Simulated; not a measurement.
**SrAl2: energies, forces and stress near the listed structure**

A set of self-consistent runs on SrAl2 under further strains and shifts, swapped elements, distortions that keep the symmetry, to map its energy surface near the listed cell.

Method: DFT PBEsol, scalar-relativistic, plane waves, PAW.

1 further run of the same task is left out (set aside as unsound or not needed).

**1. Starting point**

Symmetry: Fd-3m, No. 227, cubic system. Conventional cell: a = 8.257 Å, b = 8.257 Å, c = 8.257 Å, α = 90.00°, β = 90.00°, γ = 90.00°. Sr (site symmetry -43m) has 12 Al at 3.42 Å and 4 Sr at 3.58 Å as nearest neighbours. Al (site symmetry -3m) has 6 Al at 2.92 Å as nearest neighbours.

Structure file:

```cif
data_structure
_symmetry_space_group_name_H-M 'Fd-3m:1'
_symmetry_Int_Tables_number 227
_cell_length_a 8.2575
_cell_length_b 8.2575
_cell_length_c 8.2575
_cell_angle_alpha 90.000
_cell_angle_beta 90.000
_cell_angle_gamma 90.000
_cell_volume 563.05
loop_
_atom_site_label
_atom_site_type_symbol
_atom_site_symmetry_multiplicity
_atom_site_Wyckoff_symbol
_atom_site_fract_x
_atom_site_fract_y
_atom_site_fract_z
_atom_site_occupancy
Sr1 Sr 8 b 0.00000 0.00000 0.50000 1
Al1 Al 16 c 0.12500 0.12500 0.12500 1
```

The structure comes from the Materials Project (structure only).

**2. Substitution of an element, cell strained: Al → B, first probe**

The change: B takes all sites of Al, and lengths are scaled by 0.898 as a first guess of the size; strain xx, yy, zz, yz, xz, xy = +2.0, +2.0, +2.0, +0.0, +0.0, +0.0 %.

Contents of input.yaml:

```yaml
crystal:
  lattice:
    - [0.0, 3.7831100568, 3.7831100568]
    - [3.7831100568, 0.0, 3.7831100568]
    - [3.7831100568, 3.7831100568, 0.0]
  atoms:
    - { symbol: Sr, position: [0.0, 0.0, 0.0] }
    - { symbol: Sr, position: [0.25, 0.25, 0.25] }
    - { symbol: B, position: [0.625, 0.625, 0.625] }
    - { symbol: B, position: [0.125, 0.625, 0.625] }
    - { symbol: B, position: [0.625, 0.125, 0.625] }
    - { symbol: B, position: [0.625, 0.625, 0.125] }
basis:
  ecutwfc: 420
kpoints:
  mp_grid: { grid: [4, 4, 4] }
hamiltonian:
  xc: pbesol
scf:
  occupations: { method: gaussian, width: 0.1 }
output:
  forces: true
  stress: true
  eigenvalues: true
```

Launch:

```
dft run input.yaml --threads 1 --pin off --max-ram 1331MiB --backend cpu --events-out ev --progress --plain --runs-dir out
```

The log of the run (excerpt; [...] marks lines left out):

```text
Warning: RAYON_NUM_THREADS=1 ignored (pool sized by the plan → 1); use --threads N
[...]
Pseudopotentials: kind: paw
Pseudopotential: Sr, paw, valence charge 10, recommended cutoff 420 eV (normal), Sr.paw
Pseudopotential: B, paw, valence charge 3, recommended cutoff 420 eV (normal), B.paw
Functional definition: PBEsol
[...]
Crystal: 6 atoms, lattice volume = 108.287 Å³
Basis set: ecut = 420 eV, 2085 PW (Γ), exchange–correlation on 72×72×72 points (8 copies of the dense FFT grid, shifted against one another)
Bands: 22, of which v1, the nominal top of the filled ones, is band 16 counted from 1 (15 counted from 0)
Symmetry: 48 space group operations
Space group: Fd-3m (ITA 227), of the structure as read, at distance tolerance 4.8e-5 Å
k-points: 8 of 64
[...]
SCF iter   1: F=—  HF=-7586.806003 eV  |F-HF|=—  |Δ(HF+E_count)|=         —  Δρ=5.75e-3  dr2=6.16e-2  ethr=1.77e-3  ⟨swp⟩=10.8  Hψ=1233  notcnv=0
[...]
SCF iter   6: F=-7586.788025 eV  HF=-7586.788025 eV  |F-HF|=8.32e-9  |Δ(HF+E_count)|=   1.28e-7  Δρ=3.61e-6  dr2=1.16e-8  ethr=3.13e-10  ⟨swp⟩=9.6  Hψ=971  notcnv=0
[...]
SCF converged after 6 iterations
Free energy (F): -7586.788025 eV
[...]
E sigma→0 (E₀):  -7586.775109 eV
Entropy (-TS):   -0.025832 eV (-4.305 meV/atom)
Fermi energy:    6.889509 eV
[...]
--- Forces (eV/Å), atoms counted from 1 ---
  atom   1  Sr    -0.00000000    -0.00000000     0.00000000
  atom   2  Sr    -0.00000000    -0.00000000    -0.00000000
  atom   3  B      0.00000000    -0.00000000     0.00000000
  atom   4  B      0.00000000    -0.00000000    -0.00000000
  atom   5  B      0.00000000    -0.00000000     0.00000000
  atom   6  B      0.00000000    -0.00000000    -0.00000000
[...]
--- Stress (GPa, compression-positive) ---
      -15.916889       0.000000       0.000000
        0.000000     -15.916889       0.000000
       -0.000000       0.000000     -15.916889
  P = ⅓ Tr σ = -15.9169 GPa (-159.169 kbar)
--- Band table (eV; the first three rows and the last of 8) ---
  k-point 0: bands = ["-27.7279", "-27.4866", "-10.0062", "-10.0062", "-10.0062", "-9.4773", "-9.4773", "-9.4773", "-1.5338", "3.8917", "3.8917", "3.8917", "4.1469", "5.4381", "5.4381", "5.4381", "5.6176", "5.6176", "10.8270", "11.5792", "11.5792", "11.5792"]
[...]
```

It took 1.8 s on 1 thread of an x86-64 CPU, shared host; peak memory 0.46 GiB.

**3. Substitution of an element, cell strained: Al → B**

Changes to input.yaml since step 2:

```diff
@@ -15,3 +15,3 @@
 kpoints:
-  mp_grid: { grid: [4, 4, 4] }
+  mp_grid: { grid: [8, 8, 8] }
 hamiltonian:
@@ -24 +24,2 @@
   eigenvalues: true
+  populations: true
```

Launch:

```
dft run input.yaml --threads 1 --pin off --max-ram 1331MiB --backend cpu --events-out ev --progress --plain --runs-dir out
```

The log of the run (excerpt; [...] marks lines left out):

```text
Warning: RAYON_NUM_THREADS=1 ignored (pool sized by the plan → 1); use --threads N
[...]
[... 4 set-up lines as earlier in the session ...]
[...]
Crystal: 6 atoms, lattice volume = 108.287 Å³
Basis set: ecut = 420 eV, 2085 PW (Γ), exchange–correlation on 72×72×72 points (8 copies of the dense FFT grid, shifted against one another)
Bands: 22, of which v1, the nominal top of the filled ones, is band 16 counted from 1 (15 counted from 0)
[... 2 set-up lines as earlier in the session ...]
k-points: 29 of 512
[...]
SCF iter   1: F=—  HF=-7586.727376 eV  |F-HF|=—  |Δ(HF+E_count)|=         —  Δρ=5.90e-3  dr2=7.49e-2  ethr=1.77e-3  ⟨swp⟩=10.2  Hψ=4386  notcnv=0
[...]
E sigma→0 (E₀):  -7586.696722 eV
Entropy (-TS):   -0.014132 eV (-2.355 meV/atom)
Fermi energy:    7.239965 eV
[...]
--- Forces (eV/Å), atoms counted from 1 ---
  atom   1  Sr     0.00000000    -0.00000000     0.00000000
  atom   2  Sr     0.00000000    -0.00000000     0.00000000
  atom   3  B      0.00000000    -0.00000000    -0.00000000
  atom   4  B      0.00000000     0.00000000     0.00000000
  atom   5  B      0.00000000    -0.00000000     0.00000000
  atom   6  B      0.00000000    -0.00000000     0.00000000
[...]
--- Stress (GPa, compression-positive) ---
      -15.792450      -0.000000       0.000000
        0.000000     -15.792450      -0.000000
       -0.000000      -0.000000     -15.792450
  P = ⅓ Tr σ = -15.7924 GPa (-157.924 kbar)
--- Band table (eV; the first three rows and the last of 29) ---
[... band rows left out ...]
[...]
--- Löwdin populations: 6 sites ---
  site symbol       q [e]
     0     Sr      8.3199
     1     Sr      8.3199
     2      B      3.6838
     3      B      3.6838
     4      B      3.6838
     5      B      3.6838
  spilling = 0.019537 (of n_electrons = 32.000000)
```

It took 6.3 s on 1 thread of an x86-64 CPU, shared host; peak memory 0.49 GiB.

Site by site:

```csv
atom,Löwdin electrons
Sr1,8.32
Sr2,8.32
B3,3.68
B4,3.68
B5,3.68
B6,3.68
```

The Löwdin counts miss 0.63 of the 32 electrons, which the atomic orbitals do not span, so they are no charges.

**4. Changed: occupations.method methfessel_paxton, occupations.width 0.05**

Changes to input.yaml since step 3:

```diff
@@ -19,7 +19,6 @@
 scf:
-  occupations: { method: gaussian, width: 0.1 }
+  occupations: { method: methfessel_paxton, width: 0.05 }
 output:
   forces: true
+  eigenvalues: true
   stress: true
-  eigenvalues: true
-  populations: true
```

Launch:

```
dft run input.yaml --threads 1 --pin off --max-ram 1331MiB --backend cpu --events-out ev --progress --plain --runs-dir out
```

The log of the run (excerpt; [...] marks lines left out):

```text
Warning: RAYON_NUM_THREADS=1 ignored (pool sized by the plan → 1); use --threads N
[...]
[... 4 set-up lines as earlier in the session ...]
[...]
Crystal: 6 atoms, lattice volume = 108.287 Å³
Basis set: ecut = 420 eV, 2085 PW (Γ), exchange–correlation on 72×72×72 points (8 copies of the dense FFT grid, shifted against one another)
Bands: 22, of which v1, the nominal top of the filled ones, is band 16 counted from 1 (15 counted from 0)
[... 2 set-up lines as earlier in the session ...]
k-points: 29 of 512
[...]
SCF iter   1: F=—  HF=-7586.720904 eV  |F-HF|=—  |Δ(HF+E_count)|=         —  Δρ=5.91e-3  dr2=7.48e-2  ethr=1.77e-3  ⟨swp⟩=10.7  Hψ=4438  notcnv=0
[...]
Stability not checked: this state was not tested for a lower state beside it, because cold or Methfessel-Paxton smearing, or corrected tetrahedra, fill the levels in a way that the test cannot read (fill_not_monotonic; see scf.lower_state_search)
Free energy (F): -7586.697301 eV
[...]
E sigma→0 (E₀):  -7586.697448 eV
Entropy (-TS):   0.000585 eV (0.098 meV/atom)
Fermi energy:    7.238041 eV
[...]
--- Forces (eV/Å), atoms counted from 1 ---
  atom   1  Sr     0.00000000     0.00000000    -0.00000000
  atom   2  Sr     0.00000000    -0.00000000     0.00000000
  atom   3  B      0.00000000    -0.00000000     0.00000000
  atom   4  B      0.00000000    -0.00000000    -0.00000000
  atom   5  B      0.00000000    -0.00000000    -0.00000000
  atom   6  B      0.00000000    -0.00000000    -0.00000000
[...]
--- Stress (GPa, compression-positive) ---
      -15.845885       0.000000      -0.000000
        0.000000     -15.845885       0.000000
       -0.000000       0.000000     -15.845885
  P = ⅓ Tr σ = -15.8459 GPa (-158.459 kbar)
--- Band table (eV; the first three rows and the last of 29) ---
[... band rows left out ...]
[...]
```

It took 5.2 s on 1 thread of an x86-64 CPU, shared host; peak memory 0.5 GiB.

```csv
run,ending,energy change,pressure (GPa),gap (eV),force (eV/Å),cycles,time
step 3,converged,0,-15.8,0.00,0.00,6,6.3 s
variant,converged,-0.1 meV/atom (σ→0),-15.8,0.00,0.00,6,5.2 s
```

Changing the smearing leaves the energy as it was (-0.1 meV/atom).

**5. A change within the space group**

Against the listed cell: strain xx, yy, zz, yz, xz, xy = -1.3, -1.3, -1.3, +0.0, +0.0, +0.0 %.

Contents of input.yaml:

```yaml
crystal:
  lattice:
    - [0.0, 4.074164931, 4.074164931]
    - [4.074164931, 0.0, 4.074164931]
    - [4.074164931, 4.074164931, 0.0]
  atoms:
    - { symbol: Sr, position: [0.0, 0.0, 0.0] }
    - { symbol: Sr, position: [0.25, 0.25, 0.25] }
    - { symbol: Al, position: [0.625, 0.625, 0.625] }
    - { symbol: Al, position: [0.125, 0.625, 0.625] }
    - { symbol: Al, position: [0.625, 0.125, 0.625] }
    - { symbol: Al, position: [0.625, 0.625, 0.125] }
basis:
  ecutwfc: 420
kpoints:
  mp_grid: { grid: [8, 8, 8] }
hamiltonian:
  xc: pbesol
scf:
  occupations: { method: gaussian, width: 0.1 }
output:
  forces: true
  stress: true
  eigenvalues: true
  populations: true
```

Launch:

```
dft run input.yaml --threads 1 --pin off --max-ram 1331MiB --backend cpu --events-out ev --progress --plain --runs-dir out
```

The log of the run (excerpt; [...] marks lines left out):

```text
Warning: RAYON_NUM_THREADS=1 ignored (pool sized by the plan → 1); use --threads N
[...]
[... 2 set-up lines as earlier in the session ...]
Pseudopotential: Al, paw, valence charge 3, recommended cutoff 420 eV (normal), Al.paw
[... 1 set-up line as earlier in the session ...]
[...]
Crystal: 6 atoms, lattice volume = 135.253 Å³
Basis set: ecut = 420 eV, 2685 PW (Γ), exchange–correlation on 80×80×80 points (8 copies of the dense FFT grid, shifted against one another)
Bands: 22, of which v1, the nominal top of the filled ones, is band 16 counted from 1 (15 counted from 0)
[... 1 set-up line as earlier in the session ...]
Space group: Fd-3m (ITA 227), of the structure as read, at distance tolerance 5.1e-5 Å
k-points: 29 of 512
[...]
SCF iter   1: F=—  HF=-9084.279257 eV  |F-HF|=—  |Δ(HF+E_count)|=         —  Δρ=1.97e-3  dr2=4.62e-3  ethr=1.77e-3  ⟨swp⟩=11.0  Hψ=4653  notcnv=0
[...]
E sigma→0 (E₀):  -9084.271921 eV
Entropy (-TS):   -0.012894 eV (-2.149 meV/atom)
Fermi energy:    7.844717 eV
[...]
--- Forces (eV/Å), atoms counted from 1 ---
  atom   1  Sr    -0.00000000     0.00000000     0.00000000
  atom   2  Sr    -0.00000000    -0.00000000     0.00000000
  atom   3  Al     0.00000000    -0.00000000    -0.00000000
  atom   4  Al     0.00000000    -0.00000000     0.00000000
  atom   5  Al     0.00000000    -0.00000000    -0.00000000
  atom   6  Al     0.00000000     0.00000000     0.00000000
[...]
--- Stress (GPa, compression-positive) ---
        0.950509      -0.000000      -0.000000
       -0.000000       0.950509      -0.000000
        0.000000       0.000000       0.950509
  P = ⅓ Tr σ = 0.9505 GPa (9.505 kbar)
--- Band table (eV; the first three rows and the last of 29) ---
[... band rows left out ...]
[...]
--- Löwdin populations: 6 sites ---
  site symbol       q [e]
     0     Sr      8.3224
     1     Sr      8.3224
     2     Al      3.6656
     3     Al      3.6656
     4     Al      3.6656
     5     Al      3.6656
  spilling = 0.021649 (of n_electrons = 32.000000)
```

Wall time 6.7 s (1 thread of an x86-64 CPU, shared host); peak memory 0.51 GiB.

Site by site:

```csv
atom,Löwdin electrons
Sr1,8.32
Sr2,8.32
Al3,3.67
Al4,3.67
Al5,3.67
Al6,3.67
```

The Löwdin counts miss 0.69 of the 32 electrons, which the atomic orbitals do not span, so they are no charges.

(Part 1 of 2 ends here.)
